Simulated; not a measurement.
**Si3F: a trial structure relaxed**

The task: take a trial cell of Si3F to zero force and stress.

Method: DFT PBE, scalar-relativistic, plane waves, PAW.

**1. The starting structure**

It takes space group Pm-3m (No. 221, cubic). Conventional cell: a = 3.808 Å, b = 3.808 Å, c = 3.808 Å, α = 90.00°, β = 90.00°, γ = 90.00°. Si (site symmetry 4/mmm) is surrounded by 8 Si at 2.69 Å and 4 F at 2.69 Å. F (site symmetry m-3m) has 12 Si at 2.69 Å in its first shell of neighbours.

Structure file:

```cif
data_structure
_symmetry_space_group_name_H-M 'P 1'
_symmetry_Int_Tables_number 1
_cell_length_a 3.8083
_cell_length_b 3.8083
_cell_length_c 3.8083
_cell_angle_alpha 90.000
_cell_angle_beta 90.000
_cell_angle_gamma 90.000
_cell_volume 55.23
loop_
_atom_site_label
_atom_site_type_symbol
_atom_site_fract_x
_atom_site_fract_y
_atom_site_fract_z
_atom_site_occupancy
Si1 Si 0.50000 0.00000 0.00000 1
Si2 Si 0.00000 0.50000 0.00000 1
Si3 Si 0.00000 0.00000 0.50000 1
F1 F 0.50000 0.50000 0.50000 1
```

Recipe of the guess: species swapped into a database cell of Pt3Rh (Pm-3m, No. 221), with F on the Rh sites and Si on the Pt sites. Its size is a rough estimate.

**2. A first look at the guess**

input.yaml

```yaml
crystal:
  lattice:
    - [3.80830815, 0.0, 0.0]
    - [0.0, 3.80830815, 0.0]
    - [0.0, 0.0, 3.80830815]
  atoms:
    - { symbol: Si, position: [0.5, 0.0, 0.0] }
    - { symbol: Si, position: [0.0, 0.5, 0.0] }
    - { symbol: Si, position: [0.0, 0.0, 0.5] }
    - { symbol: F, position: [0.5, 0.5, 0.5] }
basis:
  ecutwfc: 420
kpoints:
  mp_grid: { grid: [4, 4, 4] }
hamiltonian:
  xc: pbe
scf:
  occupations: { method: gaussian, width: 0.1 }
  lower_state_search: "off"
output:
  forces: true
  stress: true
  eigenvalues: true
```

Command:

```bash
> dft run input.yaml --threads 1 --pin off --max-ram 2560MiB --backend cpu --events-out ev --progress --plain --runs-dir out
```

What it wrote (excerpt; [...] marks lines left out):

```text
[...]
SCF converged after 6 iterations
Free energy (F): -2712.530362 eV
[...]
E sigma→0 (E₀):  -2712.524223 eV
Entropy (-TS):   -0.012278 eV (-3.069 meV/atom)
Fermi energy:    8.727780 eV
[...]
--- Forces (eV/Å), atoms counted from 1 ---
  atom   1  Si    -0.00000000    -0.00000000     0.00000000
  atom   2  Si    -0.00000000     0.00000000     0.00000000
  atom   3  Si    -0.00000000     0.00000000     0.00000000
  atom   4  F      0.00000000    -0.00000000     0.00000000
[...]
--- Stress (GPa, compression-positive) ---
        2.151152       0.000000       0.000000
        0.000000       2.151152      -0.000000
        0.000000      -0.000000       2.151152
  P = ⅓ Tr σ = 2.1512 GPa (21.512 kbar)
--- Band table (eV; the first three rows and the last of 10) ---
  k-point 0: bands = ["-14.1446", "-3.4325", "3.0966", "3.0966", "3.0966", "5.5460", "5.5460", "7.1626", "7.1626", "7.1626", "11.5032", "13.2154", "13.2154", "13.2154"]
[...]
```

It took 0.73 s on 1 thread of Arm Neoverse V1, shared host; peak memory 0.26 GiB.

Read-out: pressure 2.2 GPa, largest force 0.00 eV/Å, gap on this mesh none (metal). The relaxation goes to the converged mesh at once.

**3. Spin check on a coarse mesh**

input.yaml: that of step 2 with these lines changed.

```diff
@@ -9,3 +9,3 @@
     - { symbol: Si, position: [0.0, 0.0, 0.5] }
-    - { symbol: F, position: [0.5, 0.5, 0.5] }
+    - { symbol: F, position: [0.5, 0.5, 0.5], spin: 1.0 }
 basis:
@@ -23 +23,4 @@
   eigenvalues: true
+  populations: true
+magnetization:
+  spin_polarized: true
```

Command:

```bash
> dft run input.yaml --threads 1 --pin off --max-ram 2560MiB --backend cpu --events-out ev --progress --plain --runs-dir out
```

What it wrote (excerpt; [...] marks lines left out):

```text
[...]
SCF converged after 15 iterations
Magnetization: 0.0000 μB (9.5000 up, 9.5000 down)
Absolute magnetization: 0.0000 μB (∫|ρ↑−ρ↓|, with the PAW one-centre terms)
Spin contamination: 0.0000 ħ² per cell (⟨S²⟩ above its minimum at these occupations)
[...]
--- Band table (eV; the first three rows and the last of 20) ---
  k-point 0 ↑: bands = ["-14.1446", "-3.4325", "3.0966", "3.0966", "3.0966", "5.5460", "5.5460", "7.1626", "7.1626", "7.1626", "11.5032", "13.2154", "13.2154", "13.2154"]
[...]
--- Löwdin populations: 4 sites ---
  site symbol       q [e]    m [muB]
     0     Si      3.7367     0.0000
     1     Si      3.7367     0.0000
     2     Si      3.7367     0.0000
     3      F      7.5366    -0.0000
  spilling = 0.013328 (of n_electrons = 19.000000)
```

Run time: 2.4 s. Hardware: 1 thread of Arm Neoverse V1, shared host; peak memory 0.27 GiB.

By site:

```tsv
atom	Löwdin electrons
Si1	3.74
Si2	3.74
Si3	3.74
F4	7.54
```

The Löwdin counts miss 0.25 of the 19 electrons, which the atomic orbitals do not span, so they are no charges.

The same cell is solved with trial moments on F. The largest site moment that stays is 0.00 μB and the cell's total 0.00 μB. The workflow keeps spin only above 0.25 μB on a site, so the next run goes without spin.

(Part 1 of 2 ends here.)
